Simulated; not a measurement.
# BaTiO3: symmetry broken, then relaxed, part 2 of 4

The task, for BaTiO3: disturb the structure and relax it again and break the symmetry and see whether a relaxation comes back.

DFT PBE, scalar-relativistic, plane waves, PAW. The steps go on from the part before.

### Step 10. Single point of the disturbed structure

The input, input.yaml:

```yaml
crystal:
  lattice:
    - [3.1437042536, -5.2016703973, 0.1247450174]
    - [5.9513617901, -0.1940166625, 0.056182912]
    - [3.0779270844, -1.8904137597, 4.6797967232]
  atoms:
    - { symbol: Ba, position: [1.0465417003, 0.9935367067, 0.0216407026] }
    - { symbol: Ba, position: [0.4180896853, 0.5169135976, 0.5063385857] }
    - { symbol: Ti, position: [0.7691190349, 0.694079106, 0.7849730199] }
    - { symbol: Ti, position: [0.2752416612, 0.2455678415, 0.2604262711] }
    - { symbol: O, position: [0.0105023159, 0.5204137005, 0.9671419733] }
    - { symbol: O, position: [0.5020700964, 0.0392051586, 0.4522316141] }
    - { symbol: O, position: [0.5161613139, 0.4973583417, 0.9960345337] }
    - { symbol: O, position: [0.0225176584, -0.0072652869, 0.4975281514] }
    - { symbol: O, position: [0.492452925, -2.03616e-05, 0.9516923424] }
    - { symbol: O, position: [-0.0313963914, 0.5215111958, 0.4980928059] }
basis:
  ecutwfc: 420
kpoints:
  mp_grid: { grid: [6, 6, 6] }
hamiltonian:
  xc: pbe
scf:
  occupations: { method: gaussian, width: 0.05 }
output:
  forces: true
  stress: true
  eigenvalues: true
  write_density: true
  write_potential: true
  elf: true
  volumetric_format: npy
```

Started as:

```
$ dft run input.yaml --threads 2 --pin off --max-ram 5120MiB --backend cpu --events-out ev --progress --plain --runs-dir out
```

The program printed:

```text
Warning: RAYON_NUM_THREADS=2 ignored (pool sized by the plan → 2); use --threads N
Engine: dft, aarch64-unknown-linux-gnu
Pseudopotentials: kind: paw
Pseudopotential: Ba, paw, valence charge 10, recommended cutoff 420 eV (normal), Ba.paw
Pseudopotential: Ti, paw, valence charge 12, recommended cutoff 420 eV (normal), Ti.paw
Pseudopotential: O, paw, valence charge 6, recommended cutoff 420 eV (normal), O.paw
Functional definition: PBE
  parameter kappa = 0.804
  parameter beta = 0.06672455060314922
  exchange = pbe_x(kappa = kappa, mu = beta*pi^2/3)
  correlation = pbe_c(beta = beta)
Crystal: 10 atoms, lattice volume = 140.124 Å³
Basis set: ecut = 420 eV, 2745 PW (Γ), exchange–correlation on 90×80×80 points (8 copies of the dense FFT grid, shifted against one another)
Bands: 50, of which v1, the nominal top of the filled ones, is band 40 counted from 1 (39 counted from 0)
Symmetry: 1 space group operations
Space group: P1 (ITA 1), of the structure as read, at distance tolerance 5.2e-5 Å
k-points: 112 of 216 (time reversal used)
Non-local potential: Ba, projectors of the file, l = 0: 3, l = 1: 2, l = 2: 2, l = 3: 2
Non-local potential: Ti, projectors of the file, l = 0: 3, l = 1: 2, l = 2: 3, l = 3: 1
Non-local potential: O, projectors of the file, l = 0: 2, l = 1: 2, l = 2: 1
PAW form: soft (Blöchl's): semilocal exchange-correlation on the pseudo side does not see the compensation charge
PAW one-centre angular grid: Ba, 194 points (default); XC on 64 Gauss nodes
PAW one-centre angular grid: Ti, 590 points (default); XC on 64 Gauss nodes
PAW one-centre angular grid: O, 110 points (default); XC on 64 Gauss nodes
Initial density: superposition of atomic densities (neutral atoms: chi_scale 0, normalization atom), corrected by the library's trained network
Initial wavefunctions: pseudopotential atomic-orbital guess
Functional: x = pbe(κ = 0.804, μ = 0.2195149727645171), c = pbe(β = 0.06672455060314922)
SCF iter   1: F=—  HF=-20317.057537 eV  |F-HF|=—  |Δ(HF+E_count)|=         —  Δρ=2.48e-3  dr2=7.76e-3  ethr=1.77e-3  ⟨swp⟩=7.6  Hψ=25219  notcnv=0  defer=4
preconditioner: auto → Resta (q_TF=auto, 2.485 Å⁻¹)  ε∞=5.6  [insulator: Δε(μ)=1.708 eV  Ē_g=11.701 eV  σ=0.050 eV  W_gap=1.00  n_scr=30 (ndim 8)  ℏωp=25.1 eV  f_vac=0.008  D(μ)=0.00/eV (n_scr^D=0)  ε∞_Penn≈5.6]
SCF iter   2: F=—  HF=-20317.056904 eV  |F-HF|=—  |Δ(HF+E_count)|=   6.33e-4  Δρ=1.11e-3  dr2=1.68e-3  ethr=9.70e-6  ⟨swp⟩=2.0  Hψ=10953  notcnv=0  defer=18
SCF iter   3: F=—  HF=-20317.057216 eV  |F-HF|=—  |Δ(HF+E_count)|=   3.12e-4  Δρ=3.63e-4  dr2=2.33e-4  ethr=2.10e-6  ⟨swp⟩=2.1  Hψ=7589  notcnv=0  defer=18
SCF iter   4: F=—  HF=-20317.057218 eV  |F-HF|=—  |Δ(HF+E_count)|=   1.67e-6  Δρ=9.78e-5  dr2=2.17e-5  ethr=2.91e-7  ⟨swp⟩=2.2  Hψ=8014  notcnv=0  defer=18
SCF iter   5: F=—  HF=-20317.057375 eV  |F-HF|=—  |Δ(HF+E_count)|=   1.57e-4  Δρ=3.89e-5  dr2=2.44e-6  ethr=2.71e-8  ⟨swp⟩=2.0  Hψ=9308  notcnv=0  defer=18
SCF iter   6: F=—  HF=-20317.057376 eV  |F-HF|=—  |Δ(HF+E_count)|=   6.12e-7  Δρ=9.90e-6  dr2=1.35e-7  ethr=3.05e-9  ⟨swp⟩=2.0  Hψ=8407  notcnv=0  defer=18
SCF iter   7: F=-20317.057376 eV  HF=-20317.057376 eV  |F-HF|=5.53e-10  |Δ(HF+E_count)|=   6.73e-8  Δρ=3.60e-6  dr2=1.75e-8  ethr=1.25e-10  ⟨swp⟩=14.2  Hψ=41309  notcnv=0
SCF 1 converged in 7 iterations: F = -20317.057376 eV  dr2 = 1.75e-8
SCF converged after 7 iterations
Free energy (F): -20317.057376 eV
Harris-Foulkes:  -20317.057376 eV  (|F-HF|=5.53e-10)
Internal energy: -20317.057376 eV  (E = F + TS)
E sigma→0 (E₀):  -20317.057376 eV
Fermi energy:    10.175023 eV
--- Per-component energies (eV) ---
  E_band       = -381.235092
  E_kinetic    = 1936.523851
  E_local      = -4631.831372  (includes V_loc(G=0)·N_el)
  E_nonlocal   = 409.294963
  E_hartree    = 1806.604912
  E_xc         = -980.937996
  E_vxc        = -1089.436932  (∫ρ·V_xc dr)
  E_paw        = -13489.668936  (= ΣΔE_a)
  E_vpaw       = -619.008751  (= ΣTr[D̂ρ^β])
  E_aug_tail   = 0.014801  (compensation charges beyond the density's cutoff)
  E_ewald      = -5367.057598
  E_smearing   = -0.000000  (= −TS)
  E_closure    = 0.000000  (closes the sum)
  Σ components = -20317.057376   (vs F -20317.057376, Δ=0.00e0)
--- Forces (eV/Å), atoms counted from 1 ---
  atom   1  Ba    -0.77357973     1.19705590    -0.19092104
  atom   2  Ba     0.68525363    -3.27535892    -0.59975052
  atom   3  Ti     2.67264668     1.24277976    -0.21193531
  atom   4  Ti    -1.85518258     1.24804289     0.66342709
  atom   5  O     -0.65907664     0.49384128     1.07025095
  atom   6  O     -0.55837502     0.42369656     0.20986071
  atom   7  O     -0.54853991     0.70303235     0.27718928
  atom   8  O      1.05043309    -0.18981569    -1.09996660
  atom   9  O      0.55158300    -0.48319085     0.69948379
  atom  10  O     -0.56509732    -1.36007929    -0.81761402
  max |Σ_I F_I| component: 6.52e-5 eV/Å
--- Stress (GPa, compression-positive) ---
       -6.415988       4.323899      -3.177779
        4.323900       2.347024       0.826402
       -3.177779       0.826403       6.357635
  P = ⅓ Tr σ = 0.7629 GPa (7.629 kbar)
--- Band table (eV; the first three rows and the last of 112) ---
  k-point 0: bands = ["-47.6324", "-47.1834", "-23.9957", "-23.8550", "-23.8124", "-23.5592", "-23.5235", "-23.4252", "-15.8537", "-15.5397", "-7.8363", "-7.4221", "-7.2801", "-7.2286", "-6.6652", "-6.2472", "-1.6741", "-1.5020", "-1.4808", "-0.9341", "-0.7758", "-0.7412", "4.7804", "5.4091", "5.6562", "6.2873", "6.4756", "6.5775", "6.7442", "6.7933", "7.0908", "7.4045", "7.4331", "7.8479", "7.9819", "8.3598", "8.7268", "8.7603", "9.1646", "9.3201", "11.0289", "11.7082", "12.0647", "12.7612", "12.9638", "12.9942", "13.1264", "13.5376", "14.3660", "14.4646"]
  k-point 1: bands = ["-47.6323", "-47.1834", "-23.9957", "-23.8548", "-23.8123", "-23.5593", "-23.5239", "-23.4254", "-15.8338", "-15.5531", "-7.8476", "-7.4333", "-7.3366", "-7.2284", "-6.6799", "-6.2714", "-1.6002", "-1.3900", "-1.3613", "-0.8660", "-0.7766", "-0.7115", "4.9147", "5.4556", "5.6916", "6.1960", "6.3169", "6.5010", "6.6302", "6.8041", "6.9420", "7.2716", "7.3455", "7.7842", "7.9006", "8.2640", "8.5889", "8.6558", "9.0392", "9.1849", "11.2017", "11.7542", "12.0169", "12.7468", "12.9155", "13.0242", "13.2177", "13.7032", "14.4574", "14.7941"]
  k-point 2: bands = ["-47.6323", "-47.1834", "-23.9958", "-23.8546", "-23.8121", "-23.5596", "-23.5248", "-23.4257", "-15.7872", "-15.5867", "-7.8420", "-7.5501", "-7.3781", "-7.2345", "-6.7159", "-6.3046", "-1.4677", "-1.1772", "-1.0087", "-0.8538", "-0.7565", "-0.6135", "5.2224", "5.5397", "5.7580", "5.9164", "6.0366", "6.3212", "6.5012", "6.6611", "6.8321", "7.0494", "7.1301", "7.5221", "7.8508", "8.0019", "8.3220", "8.5169", "8.7268", "9.0298", "11.5760", "11.9118", "12.0735", "12.5447", "12.7417", "12.8282", "13.7600", "14.0870", "14.9361", "15.1170"]
  k-point 111: bands = ["-47.6323", "-47.1834", "-23.9957", "-23.8546", "-23.8120", "-23.5598", "-23.5241", "-23.4262", "-15.8105", "-15.5681", "-7.8355", "-7.5112", "-7.3436", "-7.2299", "-6.7385", "-6.2910", "-1.5009", "-1.3543", "-1.0188", "-0.8733", "-0.7637", "-0.5589", "5.2623", "5.5733", "5.6134", "5.7494", "5.9553", "6.2271", "6.4251", "6.6405", "6.8200", "7.0343", "7.4353", "7.6396", "7.9194", "8.0218", "8.2150", "8.5212", "9.0312", "9.2407", "11.6701", "12.0472", "12.1770", "12.3814", "12.4105", "12.7057", "14.0595", "14.4342", "14.8127", "15.0617"]
```

It took 55 s on 2 threads of Arm Neoverse V1, shared host; peak memory 0.79 GiB.

Density in a lattice plane of the grid's cell (edges 6.08 and 5.91 Å, at 0.497 of the third edge), which holds Ba and O.

Ten even steps from '0' (0.04 e/Å³) to '9' (7.22 e/Å³):
```
896200000013686310000014
355310000000244210000001
122110000000011100000000
000000000000000000000000
000000000000000000000000
000000011100000000000000
000000111111000000000111
200000111111100000001343
631000111001110000001378
962000011100111000000259
763100001110111000000025
232100000111111100000001
011000000011111000000000
000000000000000000000000
000000000000000000000000
000000000000000000000000
000000000011000000000000
100000000123310000000112
531000000147752000000135
984100000027995200000137
```
Columns run along the first of these edges and rows up along the second, over one cell in 24 and 20 even steps from the bottom left corner. Atoms in the plane (fractional): Ba at (0.42, 0.51), O at (0.01, 0.97), O at (0.52, 1.00), O at (0.97, 0.50).

ELF in the same plane.

Ten even steps from ' ' (0.01) to '@' (0.88):
```
++++##@@%%++..  ::**%%@@##++##@@##::..  ..==%%%%
%%%%%%@@%%**::    ::**%%@@@@@@@@%%--........==%%
##%%@@@@##==..      ..++##%%@@%%##--..........==
--**##**==::......      ::++****++::..  ....  ..
..::::::::::--++**++--..  ..::::....  ........  
....  ..::==##@@@@@@@@##--          ..--====--::
**==..  ::##@@@@@@@@@@@@%%++..      --**%%%%%%##
@@%%==..::##@@@@**--++%%@@@@**..    --##@@@@@@@@
##@@##--..++@@@@++    ::##@@@@++..  ::**@@@@##**
==##@@##::::##@@##..    --%%@@%%--    ==%%@@%%==
**##@@%%++..--%%@@##--..--##@@@@**..  ..++%%@@%%
@@@@@@%%**::..--%%@@@@####%%@@@@##--    ..++%%@@
%%%%%%##**--..  ::**%%@@@@@@@@@@##--      ..--**
--++++==--::..    ..--**%%@@@@%%**::          ..
  ........    ..........::======::..    ......  
..            ::==**++--::..          ..--++==--
**--..        ::**%%%%%%##++::..    ..--**##%%##
@@%%++..      ::**@@@@@@@@@@##==..  ..==##@@@@@@
%%@@%%**::    ::**%%@@##**%%@@##==....--##@@@@%%
==**@@@@**::  ..==%%@@##--==%%@@**::  ..==%%%%##
```
Columns run along the first of these edges and rows up along the second, over one cell in 24 and 20 even steps from the bottom left corner. Atoms in the plane (fractional): Ba at (0.42, 0.51), O at (0.01, 0.97), O at (0.52, 1.00), O at (0.97, 0.50).

Both are smooth fields of the valence electrons: close to the nuclei they are not physical.

Maxima of ELF outside the ion cores: 0.85 in the shell around O, 0.7 Å from O; 0.85 beside O, off the lines to its neighbours, 0.6 Å from O.

[end of part 2 of 4]
